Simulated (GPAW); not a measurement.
# BiTe (Fm-3m) in GPAW: notebook

Runs on BiTe. Level: PBE. Tasks: relaxation of cell and atoms, single point.

Everything below comes from runs of GPAW 26.7.0. Logs are shortened: lines on timing, memory, paths and dates and some standing lists are left out, and cuts for length are marked. The log counts tension as positive stress, the text compression.

## 1. Starting point

It takes space group Fm-3m (No. 225, cubic). Conventional cell: a = 6.470 Å, b = 6.470 Å, c = 6.470 Å, α = 90.00°, β = 90.00°, γ = 90.00°. Bi (site symmetry m-3m) has 6 Te at 3.23 Å as nearest neighbours. Te (site symmetry m-3m) has 6 Bi at 3.23 Å as nearest neighbours.

## 2. Relaxation of cell and atoms, PBE, target pressure 20 GPa, at which the enthalpy is minimised

File run.py:

```python
from ase import Atoms
from ase.filters import FrechetCellFilter
from ase.io import write
from ase.optimize import BFGS
from ase.units import GPa
from gpaw import GPAW, PW

atoms = Atoms(['Bi', 'Te'],
              cell=[[0.0, 3.235, 3.235],
                    [3.235, 0.0, 3.235],
                    [3.235, 3.235, 0.0]],
              scaled_positions=[[0.0, 0.0, 0.0],
                                [0.5, 0.5, 0.5]],
              pbc=True)

calc = GPAW(mode=PW(600),
            xc='PBE',
            kpts={'size': (7, 7, 7), 'gamma': True},
            occupations={'name': 'fermi-dirac', 'width': 0.05},
            nbands=20,
            convergence={'density': 1e-05, 'forces': 0.0001},
            maxiter=150,
            txt='gpaw.txt')
atoms.calc = calc
opt = BFGS(FrechetCellFilter(atoms, scalar_pressure=20 * GPa), trajectory='relax.traj', logfile='-')
done = opt.run(fmax=0.02, steps=60)
calc.write('gs.gpw')
write('result.traj', atoms)
print('Converged:', done)
print('Cell:', atoms.cell.cellpar().round(4))
print('Volume:', round(atoms.get_volume(), 4))
print(atoms.get_scaled_positions().round(5))
```

Potentials or basis: GPAW PAW data sets (gpaw-data 1.2.1), pw.

The run is started by

```bash
$ OMP_NUM_THREADS=1 python run.py
```

gpaw.txt:

```text
__  _  _
 | _ |_)|_||  |
 |__||  | ||/\| - 26.7.0

Input parameters:
  mode=PW(ecut=600.0),
  convergence={'density': 1e-05, 'forces': 0.0001},
  kpts=MonkhorstPack(size=(7, 7, 7), gamma=True),
  maxiter=150,
  nbands=20,
  occupations=Occupations(name='fermi-dirac', width=0.05),
  xc=XC(name='PBE')

Diagonalizing LCAO Hamiltonian
Converting LCAO to pw mode

                 Te

       Bi

Atoms  # Å, Bohr magnetons
|   | symbol |        x |        y |        z |    initial magnetic moments |
|---|--------|----------|----------|----------|-----------------------------|
| 0 |     Bi | 0.000000 | 0.000000 | 0.000000 | ( 0.0000,  0.0000,  0.0000) |
| 1 |     Te | 3.235000 | 3.235000 | 3.235000 | ( 0.0000,  0.0000,  0.0000) |

Unit cell  # Å
| periodic |        x |        y |        z |  lengths |    angles |
|----------|----------|----------|----------|----------|-----------|
|      yes | 0.000000 | 3.235000 | 3.235000 | 4.574981 | 60.000000 |
|      yes | 3.235000 | 0.000000 | 3.235000 | 4.574981 | 60.000000 |
|      yes | 3.235000 | 3.235000 | 0.000000 | 4.574981 | 60.000000 |

Number of symmetries: 48
Symmetry operations  # r_c * U_cc + t_c -> r_c
|    | kind |            matrix            |
|----|------|------------------------------|
|  0 |  σ   |  1, 0, 0,  1, 0,-1,  1,-1, 0 |
|  1 |  C2  |  1, 0, 0,  1,-1, 0,  1, 0,-1 |
|  2 |  E   |  1, 0, 0,  0, 1, 0,  0, 0, 1 |
|  3 |  σ   |  1, 0, 0,  0, 0, 1,  0, 1, 0 |
|  4 |  C4  |  1, 0,-1,  1, 0, 0,  1,-1, 0 |
|  5 |  S6  |  1, 0,-1,  1,-1, 0,  1, 0, 0 |
|  6 |  σ   |  1, 0,-1,  0, 1,-1,  0, 0,-1 |
|  7 |  C3  |  1, 0,-1,  0, 0,-1,  0, 1,-1 |
|  8 |  S6  |  1,-1, 0,  1, 0, 0,  1, 0,-1 |
|  9 |  C4  |  1,-1, 0,  1, 0,-1,  1, 0, 0 |
| 10 |  C3  |  1,-1, 0,  0,-1, 1,  0,-1, 0 |
| 11 |  σ   |  1,-1, 0,  0,-1, 0,  0,-1, 1 |
| 12 |  σ   |  0, 1, 0,  1, 0, 0,  0, 0, 1 |
| 13 |  C4  |  0, 1, 0,  0, 1,-1, -1, 1, 0 |
| 14 |  C3  |  0, 1, 0,  0, 0, 1,  1, 0, 0 |
| 15 |  S6  |  0, 1, 0, -1, 1, 0,  0, 1,-1 |
| 16 |  C2  |  0, 1,-1,  1, 0,-1,  0, 0,-1 |
| 17 |  σ   |  0, 1,-1,  0, 1, 0, -1, 1, 0 |
| 18 |  S4  |  0, 1,-1,  0, 0,-1,  1, 0,-1 |
| 19 |  C4  |  0, 1,-1, -1, 1, 0,  0, 1, 0 |
| 20 |  C3  |  0, 0, 1,  1, 0, 0,  0, 1, 0 |
| 21 |  σ   |  0, 0, 1,  0, 1, 0,  1, 0, 0 |
[... 216 lines left out ...]
No gap
No difference between direct/indirect transitions

Stress tensor  # eV/Ang^3
|         x |         y |         z |
|-----------|-----------|-----------|
| -0.004396 | -0.000000 |  0.000000 |
| -0.000000 | -0.004396 |  0.000000 |
|  0.000000 |  0.000000 | -0.004396 |

Forces  # eV/Ang
|       x |        y |        z |
|---------|----------|----------|
| 0.00000 |  0.00000 | -0.00000 |  # Bi   0
| 0.00000 | -0.00000 | -0.00000 |  # Te   1

Interpolating wave functions to new cell

                 Te

       Bi

Atoms  # Å, Bohr magnetons
|   | symbol |        x |        y |         z |    initial magnetic moments |
|---|--------|----------|----------|-----------|-----------------------------|
| 0 |     Bi | 0.000000 | 0.000000 | -0.000000 | ( 0.0000,  0.0000,  0.0000) |
| 1 |     Te | 3.142144 | 3.142144 |  3.142144 | ( 0.0000,  0.0000,  0.0000) |

Unit cell  # Å
| periodic |        x |        y |         z |  lengths |    angles |
|----------|----------|----------|-----------|----------|-----------|
|      yes | 0.000000 | 3.142144 |  3.142144 | 4.443663 | 60.000000 |
|      yes | 3.142144 | 0.000000 |  3.142144 | 4.443663 | 60.000000 |
|      yes | 3.142144 | 3.142144 | -0.000000 | 4.443663 | 60.000000 |

Number of symmetries: 48
Symmetry operations  # r_c * U_cc + t_c -> r_c
|    | kind |            matrix            |
|----|------|------------------------------|
|  0 |  σ   |  1, 0, 0,  1, 0,-1,  1,-1, 0 |
|  1 |  C2  |  1, 0, 0,  1,-1, 0,  1, 0,-1 |
|  2 |  E   |  1, 0, 0,  0, 1, 0,  0, 0, 1 |
|  3 |  σ   |  1, 0, 0,  0, 0, 1,  0, 1, 0 |
|  4 |  C4  |  1, 0,-1,  1, 0, 0,  1,-1, 0 |
|  5 |  S6  |  1, 0,-1,  1,-1, 0,  1, 0, 0 |
|  6 |  σ   |  1, 0,-1,  0, 1,-1,  0, 0,-1 |
|  7 |  C3  |  1, 0,-1,  0, 0,-1,  0, 1,-1 |
[... 53 lines left out ...]
| -0.00000 |  0.00000 | 0.00000 |  # Bi   0
|  0.00000 | -0.00000 | 0.00000 |  # Te   1

Interpolating wave functions to new cell

                Te

       Bi

Atoms  # Å, Bohr magnetons
|   | symbol |        x |        y |        z |    initial magnetic moments |
|---|--------|----------|----------|----------|-----------------------------|
| 0 |     Bi | 0.000000 | 0.000000 | 0.000000 | ( 0.0000,  0.0000,  0.0000) |
| 1 |     Te | 2.997931 | 2.997931 | 2.997931 | ( 0.0000,  0.0000,  0.0000) |

Unit cell  # Å
| periodic |        x |         y |        z |  lengths |    angles |
|----------|----------|-----------|----------|----------|-----------|
|      yes | 0.000000 |  2.997931 | 2.997931 | 4.239715 | 60.000000 |
|      yes | 2.997931 | -0.000000 | 2.997931 | 4.239715 | 60.000000 |
|      yes | 2.997931 |  2.997931 | 0.000000 | 4.239715 | 60.000000 |

Number of symmetries: 48
Symmetry operations  # r_c * U_cc + t_c -> r_c
|    | kind |            matrix            |
|----|------|------------------------------|
|  0 |  σ   |  1, 0, 0,  1, 0,-1,  1,-1, 0 |
|  1 |  C2  |  1, 0, 0,  1,-1, 0,  1, 0,-1 |
|  2 |  E   |  1, 0, 0,  0, 1, 0,  0, 0, 1 |
|  3 |  σ   |  1, 0, 0,  0, 0, 1,  0, 1, 0 |
|  4 |  C4  |  1, 0,-1,  1, 0, 0,  1,-1, 0 |
|  5 |  S6  |  1, 0,-1,  1,-1, 0,  1, 0, 0 |
|  6 |  σ   |  1, 0,-1,  0, 1,-1,  0, 0,-1 |
|  7 |  C3  |  1, 0,-1,  0, 0,-1,  0, 1,-1 |
|  8 |  S6  |  1,-1, 0,  1, 0, 0,  1, 0,-1 |
|  9 |  C4  |  1,-1, 0,  1, 0,-1,  1, 0, 0 |
| 10 |  C3  |  1,-1, 0,  0,-1, 1,  0,-1, 0 |
| 11 |  σ   |  1,-1, 0,  0,-1, 0,  0,-1, 1 |
| 12 |  σ   |  0, 1, 0,  1, 0, 0,  0, 0, 1 |
| 13 |  C4  |  0, 1, 0,  0, 1,-1, -1, 1, 0 |
| 14 |  C3  |  0, 1, 0,  0, 0, 1,  1, 0, 0 |
| 15 |  S6  |  0, 1, 0, -1, 1, 0,  0, 1,-1 |
| 16 |  C2  |  0, 1,-1,  1, 0,-1,  0, 0,-1 |
| 17 |  σ   |  0, 1,-1,  0, 1, 0, -1, 1, 0 |
| 18 |  S4  |  0, 1,-1,  0, 0,-1,  1, 0,-1 |
| 19 |  C4  |  0, 1,-1, -1, 1, 0,  0, 1, 0 |
| 20 |  C3  |  0, 0, 1,  1, 0, 0,  0, 1, 0 |
| 21 |  σ   |  0, 0, 1,  0, 1, 0,  1, 0, 0 |
[... 216 lines left out ...]
No gap
No difference between direct/indirect transitions

Stress tensor  # eV/Ang^3
|         x |         y |         z |
|-----------|-----------|-----------|
| -0.121562 | -0.000000 |  0.000000 |
| -0.000000 | -0.121562 |  0.000000 |
|  0.000000 |  0.000000 | -0.121562 |

Forces  # eV/Ang
|        x |       y |        z |
|----------|---------|----------|
| -0.00000 | 0.00000 |  0.00000 |  # Bi   0
| -0.00000 | 0.00000 | -0.00000 |  # Te   1

Interpolating wave functions to new cell

                Te

       Bi

Atoms  # Å, Bohr magnetons
|   | symbol |        x |        y |        z |    initial magnetic moments |
|---|--------|----------|----------|----------|-----------------------------|
| 0 |     Bi | 0.000000 | 0.000000 | 0.000000 | ( 0.0000,  0.0000,  0.0000) |
| 1 |     Te | 2.993917 | 2.993917 | 2.993917 | ( 0.0000,  0.0000,  0.0000) |

Unit cell  # Å
| periodic |        x |         y |         z |  lengths |    angles |
|----------|----------|-----------|-----------|----------|-----------|
|      yes | 0.000000 |  2.993917 |  2.993917 | 4.234038 | 60.000000 |
|      yes | 2.993917 | -0.000000 |  2.993917 | 4.234038 | 60.000000 |
|      yes | 2.993917 |  2.993917 | -0.000000 | 4.234038 | 60.000000 |

Number of symmetries: 48
Symmetry operations  # r_c * U_cc + t_c -> r_c
|    | kind |            matrix            |
|----|------|------------------------------|
|  0 |  σ   |  1, 0, 0,  1, 0,-1,  1,-1, 0 |
|  1 |  C2  |  1, 0, 0,  1,-1, 0,  1, 0,-1 |
|  2 |  E   |  1, 0, 0,  0, 1, 0,  0, 0, 1 |
|  3 |  σ   |  1, 0, 0,  0, 0, 1,  0, 1, 0 |
|  4 |  C4  |  1, 0,-1,  1, 0, 0,  1,-1, 0 |
|  5 |  S6  |  1, 0,-1,  1,-1, 0,  1, 0, 0 |
|  6 |  σ   |  1, 0,-1,  0, 1,-1,  0, 0,-1 |
|  7 |  C3  |  1, 0,-1,  0, 0,-1,  0, 1,-1 |
|  8 |  S6  |  1,-1, 0,  1, 0, 0,  1, 0,-1 |
|  9 |  C4  |  1,-1, 0,  1, 0,-1,  1, 0, 0 |
| 10 |  C3  |  1,-1, 0,  0,-1, 1,  0,-1, 0 |
| 11 |  σ   |  1,-1, 0,  0,-1, 0,  0,-1, 1 |
| 12 |  σ   |  0, 1, 0,  1, 0, 0,  0, 0, 1 |
| 13 |  C4  |  0, 1, 0,  0, 1,-1, -1, 1, 0 |
| 14 |  C3  |  0, 1, 0,  0, 0, 1,  1, 0, 0 |
| 15 |  S6  |  0, 1, 0, -1, 1, 0,  0, 1,-1 |
| 16 |  C2  |  0, 1,-1,  1, 0,-1,  0, 0,-1 |
| 17 |  σ   |  0, 1,-1,  0, 1, 0, -1, 1, 0 |
| 18 |  S4  |  0, 1,-1,  0, 0,-1,  1, 0,-1 |
| 19 |  C4  |  0, 1,-1, -1, 1, 0,  0, 1, 0 |
| 20 |  C3  |  0, 0, 1,  1, 0, 0,  0, 1, 0 |
| 21 |  σ   |  0, 0, 1,  0, 1, 0,  1, 0, 0 |
[... 214 lines left out ...]
No gap
No difference between direct/indirect transitions

Stress tensor  # eV/Ang^3
|         x |         y |         z |
|-----------|-----------|-----------|
| -0.124732 | -0.000000 |  0.000000 |
| -0.000000 | -0.124732 | -0.000000 |
|  0.000000 | -0.000000 | -0.124732 |

Forces  # eV/Ang
|        x |       y |        z |
|----------|---------|----------|
|  0.00000 | 0.00000 | -0.00000 |  # Bi   0
| -0.00000 | 0.00000 |  0.00000 |  # Te   1

# Writing to gs.gpw (mode='')
```

It took 65 s on 1 thread of Arm Neoverse V2, shared host; peak memory 0.22 GiB.

Results:

* Free energy: -7.2581 eV
* Relaxed volume: 26.84 Å³/atom
* Relaxed cell: a = 4.234 Å, b = 4.234 Å, c = 4.234 Å, α = 60.00°, β = 60.00°, γ = 60.00°
* Space group after relaxing (to 0.05 Å): Fm-3m (No. 225)
* Energy change on relaxing (the enthalpy is what falls): +371.4 meV/atom
* Ionic steps: 5
* Pressure after relaxing: 20.0 GPa
* Band gap on the k mesh: none (metal or under the smearing width)

The path:
| step | energy change (eV) | largest force (eV/Å) | pressure (GPa) | volume (Å³) |
| --- | --- | --- | --- | --- |
| 1 | 0.0000 | 0.0000 | 0.70 | 67.71 |
| 2 | 0.1113 | 0.0000 | 5.97 | 62.05 |
| 3 | 0.9546 | 0.0000 | 23.96 | 52.12 |
| 4 | 0.7163 | 0.0000 | 19.48 | 53.89 |
| 5 | 0.7428 | 0.0000 | 19.98 | 53.67 |

Final structure:
```
CELL_PARAMETERS angstrom
0.00000 2.99392 2.99392
2.99392 0.00000 2.99392
2.99392 2.99392 0.00000
ATOMIC_POSITIONS crystal
Bi 0.00000 0.00000 0.00000
Te 0.50000 0.50000 0.50000
```

Levels at points of the mesh, in eV from the Fermi level:
```tsv
k point	band 7	band 8	band 9	band 10	band 11	band 12	band 13	band 14
(0.00, 0.00, 0.00)	-7.08	-3.35	-3.35	-3.35	2.51	2.51	2.51	4.16
```

Caveat: the real-space grid changes only in steps as the cell moves; the volume moved by over 15 % at a fixed basis, so the end points are rough; spin-orbit coupling is left out, which moves the levels of the heavy elements.

## 3. Relaxation of cell and atoms, PBE, target pressure 30 GPa, at which the enthalpy is minimised

File run.py:

```python
from ase.filters import FrechetCellFilter
from ase.io import read, write
from ase.optimize import BFGS
from ase.units import GPa
from gpaw import GPAW, PW

atoms = read('POSCAR')

calc = GPAW(mode=PW(600),
            xc='PBE',
            kpts={'size': (7, 7, 7), 'gamma': True},
            occupations={'name': 'fermi-dirac', 'width': 0.05},
            nbands=20,
            convergence={'density': 1e-05, 'forces': 0.0001},
            maxiter=150,
            txt='gpaw.txt')
atoms.calc = calc
opt = BFGS(FrechetCellFilter(atoms, scalar_pressure=30 * GPa), trajectory='relax.traj', logfile='-')
done = opt.run(fmax=0.02, steps=60)
calc.write('gs.gpw')
write('result.traj', atoms)
print('Converged:', done)
print('Cell:', atoms.cell.cellpar().round(4))
print('Volume:', round(atoms.get_volume(), 4))
print(atoms.get_scaled_positions().round(5))
```

File POSCAR:

```
BiTe
1.0
    0.0000000000      3.2350000000      3.2350000000
    3.2350000000      0.0000000000      3.2350000000
    3.2350000000      3.2350000000      0.0000000000
Bi Te
1 1
Direct
    0.0000000000      0.0000000000      0.0000000000
    0.5000000000      0.5000000000      0.5000000000
```

Potentials or basis: GPAW PAW data sets (gpaw-data 1.2.1), pw.

The run is started by

```bash
$ OMP_NUM_THREADS=1 python run.py
```

Run time: 61 s. Hardware: 1 thread of Arm Neoverse V2, shared host; peak memory 0.22 GiB.

It converged, with:

```yaml
Free_energy: -6.7124 eV
Relaxed_volume: 25.07 Å³/atom
Relaxed_cell: a = 4.139 Å, b = 4.139 Å, c = 4.139 Å, α = 60.00°, β = 60.00°, γ = 60.00°
Space_group_after_relaxing_to_0.05_Å: Fm-3m (No. 225)
Energy_change_on_relaxing_the_enthalpy_is_what_falls: +643.3 meV/atom
Ionic_steps: 5
Pressure_after_relaxing: 30.0 GPa
Band_gap_on_the_k_mesh: none (metal or under the smearing width)
```

The path:
| step | energy change (eV) | largest force (eV/Å) | pressure (GPa) | volume (Å³) |
| --- | --- | --- | --- | --- |
| 1 | 0.0000 | 0.0000 | 0.70 | 67.71 |
| 2 | 0.2426 | 0.0000 | 9.53 | 59.30 |
| 3 | 1.7109 | 0.0000 | 37.39 | 48.11 |
| 4 | 1.2301 | 0.0000 | 28.96 | 50.44 |
| 5 | 1.2866 | 0.0000 | 29.96 | 50.13 |

Final structure:
```
Bi Te
1.0
     0.00000    2.92663    2.92663
     2.92663    0.00000    2.92663
     2.92663    2.92663    0.00000
Bi Te
1 1
Direct
  0.00000 0.00000 0.00000
  0.50000 0.50000 0.50000
```

Levels at points of the mesh, in eV from the Fermi level:
```tsv
k point	band 7	band 8	band 9	band 10	band 11	band 12	band 13	band 14
(0.00, 0.00, 0.00)	-6.68	-3.57	-3.57	-3.57	2.65	2.65	2.65	4.05
```

Caveat: the real-space grid changes only in steps as the cell moves; the volume moved by over 15 % at a fixed basis, so the end points are rough; spin-orbit coupling is left out, which moves the levels of the heavy elements.

## 4. Relaxation of cell and atoms, PBE

Edit run.py of step 3 so:

```diff
@@ -3,3 +3,2 @@
 from ase.optimize import BFGS
-from ase.units import GPa
 from gpaw import GPAW, PW
@@ -10,3 +9,3 @@
             xc='PBE',
-            kpts={'size': (7, 7, 7), 'gamma': True},
+            kpts={'size': (5, 5, 5), 'gamma': True},
             occupations={'name': 'fermi-dirac', 'width': 0.05},
@@ -17,3 +16,3 @@
 atoms.calc = calc
-opt = BFGS(FrechetCellFilter(atoms, scalar_pressure=30 * GPa), trajectory='relax.traj', logfile='-')
+opt = BFGS(FrechetCellFilter(atoms), trajectory='relax.traj', logfile='-')
 done = opt.run(fmax=0.02, steps=60)
```

POSCAR is that of step 3.

The run is started by

```bash
$ OMP_NUM_THREADS=1 python run.py
```

Run time: 25 s. Hardware: 1 thread of Arm Neoverse V2, shared host; peak memory 0.17 GiB.

It converged, with:

- Free energy: -8.0301 eV
- Relaxed volume: 34.17 Å³/atom
- Relaxed cell: a = 4.589 Å, b = 4.589 Å, c = 4.589 Å, α = 60.00°, β = 60.00°, γ = 60.00°
- Space group after relaxing (to 0.05 Å): Fm-3m (No. 225)
- Energy gained by relaxing: 0.5 meV/atom
- Ionic steps: 3
- Pressure after relaxing: 0.0 GPa
- Band gap on the k mesh: none (metal or under the smearing width)

Step by step:
| step | energy change (eV) | largest force (eV/Å) | pressure (GPa) | volume (Å³) |
| --- | --- | --- | --- | --- |
| 1 | 0.0000 | 0.0000 | 0.46 | 67.71 |
| 2 | -0.0004 | 0.0000 | 0.36 | 67.85 |
| 3 | -0.0010 | 0.0000 | 0.00 | 68.34 |

Final structure:
```
CELL_PARAMETERS angstrom
0.00000 3.24495 3.24495
3.24495 0.00000 3.24495
3.24495 3.24495 0.00000
ATOMIC_POSITIONS crystal
Bi 0.00000 0.00000 0.00000
Te 0.50000 0.50000 0.50000
```

Levels at points of the mesh, in eV from the Fermi level:
| k point | band 6 | band 7 | band 8 | band 9 | band 10 | band 11 | band 12 | band 13 | band 14 | band 15 |
| --- | --- | --- | --- | --- | --- | --- | --- | --- | --- | --- |
| (0.00, 0.00, 0.00) | -13.49 | -8.14 | -2.62 | -2.62 | -2.62 | 2.04 | 2.04 | 2.04 | 4.61 | 4.61 |

Caveat: the real-space grid changes only in steps as the cell moves; spin-orbit coupling is left out, which moves the levels of the heavy elements. Zero-point motion and thermal expansion aren't in these numbers.

## 5. Single point, PBE

File run.py:

```python
from ase import Atoms
from ase.dft.bandgap import bandgap
from ase.io import write
from ase.units import GPa
from gpaw import GPAW, PW

atoms = Atoms(['Bi', 'Te'],
              cell=[[0.0, 3.235, 3.235],
                    [3.235, 0.0, 3.235],
                    [3.235, 3.235, 0.0]],
              scaled_positions=[[0.0, 0.0, 0.0],
                                [0.5, 0.5, 0.5]],
              pbc=True)

calc = GPAW(mode=PW(600),
            xc='PBE',
            kpts={'size': (7, 7, 7), 'gamma': True},
            occupations={'name': 'fermi-dirac', 'width': 0.05},
            nbands=20,
            convergence={'density': 1e-05, 'energy': 1e-05},
            maxiter=150,
            txt='gpaw.txt')
atoms.calc = calc
energy = atoms.get_potential_energy()
forces = atoms.get_forces()
stress = atoms.get_stress()
calc.write('gs.gpw')
write('result.traj', atoms)
print(f'Energy: {energy:.6f} eV')
print('Forces (eV/A):')
print(forces.round(4))
print('Stress (GPa):', (stress / GPa).round(3))
print('Fermi level:', round(calc.get_fermi_level(), 4), 'eV')
print(f'Gap: {bandgap(calc)[0]:.4f} eV, direct: {bandgap(calc, direct=True)[0]:.4f} eV')
```

The run is started by

```bash
$ OMP_NUM_THREADS=1 python run.py
```

Run time: 16 s. Hardware: 1 thread of Arm Neoverse V2, shared host; peak memory 0.16 GiB.

The run converged. Its results:

```yaml
Free_energy: -8.0055 eV
Pressure: 0.7 GPa
Band_gap_on_the_k_mesh: none (metal or under the smearing width)
```

Levels at points of the mesh, in eV from the Fermi level:
```tsv
k point	band 7	band 8	band 9	band 10	band 11	band 12	band 13	band 14
(0.00, 0.00, 0.00)	-8.05	-2.59	-2.59	-2.59	2.11	2.11	2.11	4.65
```

Caveat: the density grid can change from cell to cell, which puts small steps into energies and stress; spin-orbit coupling is left out, which moves the levels of the heavy elements.

## 6. The runs side by side

| task | cell | k mesh | optimizer | fmax | max steps | target pressure | convergence | gap on the mesh (eV) | pressure (GPa) |
| --- | --- | --- | --- | --- | --- | --- | --- | --- | --- |
| relaxation of cell and atoms | relaxed to 20 GPa | 7 × 7 × 7 | BFGS | 0.02 eV/Å | 60 | 20 GPa | density=1e-05 forces=0.0001 | none | 20.0 |
| relaxation of cell and atoms | relaxed to 30 GPa | 7 × 7 × 7 | BFGS | 0.02 eV/Å | 60 | 30 GPa | density=1e-05 forces=0.0001 | none | 30.0 |
| relaxation of cell and atoms | relaxed | 5 × 5 × 5 | BFGS | 0.02 eV/Å | 60 | - | density=1e-05 forces=0.0001 | none | 0.0 |
| single point | as given | 7 × 7 × 7 | - | - | - | - | - | none | 0.7 |

Alike in all rows: level PBE; potentials or basis GPAW PAW data sets (gpaw-data 1.2.1), pw; no spin polarisation; cutoff (eV) 600; smearing fermi-dirac 0.05 eV.

Caveats: spin-orbit coupling is left out, which moves the levels of the heavy elements; the real-space grid changes only in steps as the cell moves (some runs); the volume moved by over 15 % at a fixed basis, so the end points are rough (some runs); the density grid can change from cell to cell, which puts small steps into energies and stress (some runs).

Total energies depend on the potentials used, so only differences within one code and one set of settings carry meaning.
